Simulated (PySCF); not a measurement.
# How the numerical set-up moves the result for CaI⁺

Aim: see how much the energy and properties of CaI⁺ depend on the numerical set-up.

The runs use PySCF 2.14.0; method and basis as typed in the scripts.

4 further runs of the same task are left out: 2 for a known fault of the program, 2 that didn't finish.

## 1. Where the work starts

CaI⁺: 2 atoms, charge 1, spin multiplicity 1.

Bond lengths: Ca1–I2 2.790 Å.

## 2. The base run

Contents of input.py:

```python
from pyscf import gto, dft
from pyscf.prop.polarizability import rhf as pol

mol = gto.M(
    atom='Ca 0 0 0; I 0 0 2.79',
    basis='sbkjc',
    ecp={'Ca': 'sbkjc', 'I': 'sbkjc'},
    charge=1,
    spin=0,
    verbose=4,
)
mf = dft.RKS(mol, xc='pbe0')
mf.kernel()
print('polarizability (a.u.)')
print(pol.Polarizability(mf).polarizability().round(4))
mf.dip_moment()
print('orbital energies (hartree):', mf.mo_energy[..., max(0, mol.nelec[1]-3):mol.nelec[0]+3].round(4))
```

On the command line:

```sh
$ OMP_NUM_THREADS=1 python input.py
```

Its log is not repeated here.

Base result: E(SCF) = -11.900884 Eh, 7 cycles, α(xx, yy, zz) = 36.3, 36.3, 92.3 bohr³.

The bond length is a typed value, not an optimised one. The dipole of an ion depends on the origin.

## 3. Lanl2dz

Edit 1 changes basis set: sbkjc → lanl2dz. The core potential changes with it: totals don't compare.

Changes to input.py since step 2:

```diff
@@ -5,4 +5,4 @@
     atom='Ca 0 0 0; I 0 0 2.79',
-    basis='sbkjc',
-    ecp={'Ca': 'sbkjc', 'I': 'sbkjc'},
+    basis='lanl2dz',
+    ecp={'Ca': 'lanl2dz', 'I': 'lanl2dz'},
     charge=1,
```

On the command line:

```sh
$ OMP_NUM_THREADS=1 python input.py
```

The log of the run (excerpt; [...] marks lines left out):

```text
[lines on the frontier levels of each cycle are left out]
PySCF version 2.14.0

[INPUT] verbose = 4
[INPUT] num. atoms = 2
[INPUT] num. electrons = 16
[INPUT] charge = 1
[INPUT] spin (= nelec alpha-beta = 2S) = 0
[INPUT] symmetry False subgroup None
[INPUT] Mole.unit = angstrom
[INPUT] Symbol           X                Y                Z      unit          X                Y                Z       unit  Magmom
[INPUT]  1 Ca     0.000000000000   0.000000000000   0.000000000000 AA    0.000000000000   0.000000000000   0.000000000000 Bohr   0.0
[INPUT]  2 I      0.000000000000   0.000000000000   2.790000000000 AA    0.000000000000   0.000000000000   5.272335887537 Bohr   0.0

nuclear repulsion = 13.2768475858065
number of shells = 9
number of NR pGTOs = 32
number of NR cGTOs = 20
basis = lanl2dz
ecp = {'Ca': 'lanl2dz', 'I': 'lanl2dz'}

******** <class 'pyscf.dft.rks.RKS'> ********
method = RKS
initial guess = minao
damping factor = 0
level_shift factor = 0
DIIS = <class 'pyscf.scf.diis.CDIIS'>
diis_start_cycle = 1
diis_space = 8
diis_damp = 0
SCF conv_tol = 1e-09
SCF conv_tol_grad = None
SCF max_cycles = 50
direct_scf = True
direct_scf_tol = 1e-13
XC library pyscf.dft.libxc version 7.0.0
    S. Lehtola, C. Steigemann, M. J.T. Oliveira, and M. A.L. Marques.,  SoftwareX 7, 1–5 (2018)
XC functionals = pbe0
    C. Adamo and V. Barone.,  J. Chem. Phys. 110, 6158 (1999)
    M. Ernzerhof and G. E. Scuseria.,  J. Chem. Phys. 110, 5029 (1999)
radial grids:
    Treutler-Ahlrichs [JCP 102, 346 (1995); DOI:10.1063/1.469408] (M4) radial grids

becke partition: Becke, JCP 88, 2547 (1988); DOI:10.1063/1.454033
pruning grids: <function nwchem_prune>
grids dens level: 3
symmetrized grids: False
atomic radii adjust function: <function treutler_atomic_radii_adjust>
small_rho_cutoff = 0
Set gradient conv threshold to 3.16228e-05
Initial guess from minao.
tot grids = 42384
init E= -46.3385476968222
cycle= 1 E= -47.1919730675926  delta_E= -0.853  |g|= 1.33  |ddm|= 4.54
cycle= 2 E= -47.6946393454182  delta_E= -0.503  |g|= 0.224  |ddm|= 2.73
cycle= 3 E= -47.7101948946468  delta_E= -0.0156  |g|= 0.111  |ddm|= 0.728
cycle= 4 E= -47.7189314911684  delta_E= -0.00874  |g|= 0.0129  |ddm|= 0.275
cycle= 5 E= -47.7190332472369  delta_E= -0.000102  |g|= 0.000532  |ddm|= 0.025
cycle= 6 E= -47.7190334461931  delta_E= -1.99e-07  |g|= 3.27e-05  |ddm|= 0.00134
cycle= 7 E= -47.7190334476462  delta_E= -1.45e-09  |g|= 5.76e-06  |ddm|= 0.000149
cycle= 8 E= -47.7190334476724  delta_E= -2.62e-11  |g|= 1.61e-07  |ddm|= 1.48e-05
Extra cycle  E= -47.7190334476724  delta_E=    0  |g|= 2.99e-08  |ddm|= 9.55e-07
converged SCF energy = -47.7190334476724
polarizability (a.u.)
Isotropic polarizability 56.9705629191
Polarizability anisotropy 56.3629152591
[[38.1829 -0.     -0.    ]
 [-0.     38.1829  0.    ]
 [-0.      0.     94.5458]]

WARN: System has nonzero charge 1; the dipole moment is origin-dependent.
Location of origin: [0. 0. 0.]

Dipole moment(X, Y, Z, Debye): -0.00000, -0.00000, -7.43240
orbital energies (hartree): [-0.4429 -0.4083 -0.4083 -0.2984 -0.2068 -0.2068]
```

Run time: 1.4 s. Hardware: 1 thread of Arm Neoverse V2, shared host; peak memory 0.16 GiB.

Result: E(SCF) = -47.719033 Eh, 8 cycles, α(xx, yy, zz) = 38.2, 38.2, 94.5 bohr³.

## 4. Integration grid 5

Edit 2 changes integration grid: default → 5.

Changes to input.py since step 2:

```diff
@@ -12,2 +12,3 @@
 mf = dft.RKS(mol, xc='pbe0')
+mf.grids.level = 5
 mf.kernel()
```

On the command line:

```sh
$ OMP_NUM_THREADS=1 python input.py
```

The log of the run (excerpt; [...] marks lines left out):

```text
[lines on the frontier levels of each cycle are left out]
[... 4 set-up lines left out, the same as in an earlier log ...]
[INPUT] num. electrons = 8
[... 8 set-up lines left out, the same as in an earlier log ...]
nuclear repulsion = 2.65536951716129
number of shells = 8
number of NR pGTOs = 36
number of NR cGTOs = 16
basis = sbkjc
ecp = {'Ca': 'sbkjc', 'I': 'sbkjc'}
[... 25 set-up lines left out, the same as in an earlier log ...]
grids dens level: 5
[... 5 set-up lines left out, the same as in an earlier log ...]
tot grids = 91560
init E= -11.8654962958218
cycle= 1 E= -11.8908023120395  delta_E= -0.0253  |g|= 0.119  |ddm|= 2.65
cycle= 2 E= -11.899519981586  delta_E= -0.00872  |g|= 0.045  |ddm|= 0.476
cycle= 3 E= -11.9005943295802  delta_E= -0.00107  |g|= 0.0196  |ddm|= 0.156
cycle= 4 E= -11.9008825170543  delta_E= -0.000288  |g|= 0.000854  |ddm|= 0.0521
cycle= 5 E= -11.9008837067007  delta_E= -1.19e-06  |g|= 7.36e-05  |ddm|= 0.0045
cycle= 6 E= -11.9008837198696  delta_E= -1.32e-08  |g|= 1.81e-05  |ddm|= 0.00055
cycle= 7 E= -11.9008837201074  delta_E= -2.38e-10  |g|= 3.44e-07  |ddm|= 5.57e-05
Extra cycle  E= -11.9008837201076  delta_E= -1.17e-13  |g|= 2.64e-07  |ddm|= 2.25e-06
converged SCF energy = -11.9008837201076
polarizability (a.u.)
Isotropic polarizability 54.9606298666
Polarizability anisotropy 55.967316634
[[36.3049  0.     -0.    ]
 [ 0.     36.3049 -0.    ]
 [-0.     -0.     92.2722]]

WARN: System has nonzero charge 1; the dipole moment is origin-dependent.
Location of origin: [0. 0. 0.]

Dipole moment(X, Y, Z, Debye): -0.00000,  0.00000, -7.87339
orbital energies (hartree): [-0.4401 -0.4043 -0.4043 -0.285  -0.1998 -0.1998]
```

Wall time 1.9 s (1 thread of Arm Neoverse V2, shared host); peak memory 0.19 GiB.

This run: E(SCF) = -11.900884 Eh (no change), 7 cycles, α(xx, yy, zz) = 36.3, 36.3, 92.3 bohr³.

## 5. Cartesian functions on

Edit 3 changes Cartesian functions: off → on.

Changes to input.py since step 2:

```diff
@@ -9,2 +9,3 @@
     spin=0,
+    cart=True,
     verbose=4,
```

On the command line:

```sh
$ OMP_NUM_THREADS=1 python input.py
```

The log of the run (excerpt; [...] marks lines left out):

```text
[lines on the frontier levels of each cycle are left out]
[... 9 set-up lines left out, the same as in an earlier log ...]
[INPUT] Cartesian GTO integrals (6d 10f)
[... 42 set-up lines left out, the same as in an earlier log ...]
init E= -11.8654969762384
cycle= 1 E= -11.8908027692036  delta_E= -0.0253  |g|= 0.119  |ddm|= 2.65
cycle= 2 E= -11.8995204062837  delta_E= -0.00872  |g|= 0.045  |ddm|= 0.476
cycle= 3 E= -11.9005946912871  delta_E= -0.00107  |g|= 0.0196  |ddm|= 0.156
cycle= 4 E= -11.9008828602851  delta_E= -0.000288  |g|= 0.000853  |ddm|= 0.0521
cycle= 5 E= -11.9008840488997  delta_E= -1.19e-06  |g|= 7.34e-05  |ddm|= 0.0045
cycle= 6 E= -11.9008840620989  delta_E= -1.32e-08  |g|= 1.83e-05  |ddm|= 0.000547
cycle= 7 E= -11.9008840623429  delta_E= -2.44e-10  |g|= 3.63e-07  |ddm|= 5.62e-05
Extra cycle  E= -11.900884062343  delta_E= -1.37e-13  |g|= 2.84e-07  |ddm|= 2.38e-06
converged SCF energy = -11.900884062343
polarizability (a.u.)
Isotropic polarizability 54.9741057611
Polarizability anisotropy 55.9872830237
[[36.3117  0.     -0.    ]
 [ 0.     36.3117 -0.    ]
 [-0.     -0.     92.299 ]]

WARN: System has nonzero charge 1; the dipole moment is origin-dependent.
Location of origin: [0. 0. 0.]

Dipole moment(X, Y, Z, Debye): -0.00000,  0.00000, -7.87338
orbital energies (hartree): [-0.4401 -0.4043 -0.4043 -0.285  -0.1998 -0.1998]
```

It took 1.2 s on 1 thread of Arm Neoverse V2, shared host.

This run: E(SCF) = -11.900884 Eh (no change), 7 cycles, α(xx, yy, zz) = 36.3, 36.3, 92.3 bohr³.

## 6. Comparison

| run | E(SCF) (hartree) | from base (eV) | cycles | gap (eV) | functions |
| --- | --- | --- | --- | --- | --- |
| base | -11.900884 | 0 | 7 | 3.25 | 16 |
| lanl2dz | -47.719033 | not comparable | 8 | 2.99 | 20 |
| integration grid 5 | -11.900884 | 0.0000 | 7 | 3.25 | 16 |
| Cartesian functions on | -11.900884 | 0.0000 | 7 | 3.25 | 16 |

Wall time on 1 thread of Arm Neoverse V2, shared host, start-up included: base 1.2 s; lanl2dz 1.4 s; integration grid 5 1.9 s; Cartesian functions on 1.2 s.

The SCF energy stays the same, to the digits that matter, with integration grid 5 or Cartesian functions on. The basis has no d shells, so the Cartesian switch can't act. With integration grid 5, Cartesian functions on the path hardly changes: 7 cycles against 7.
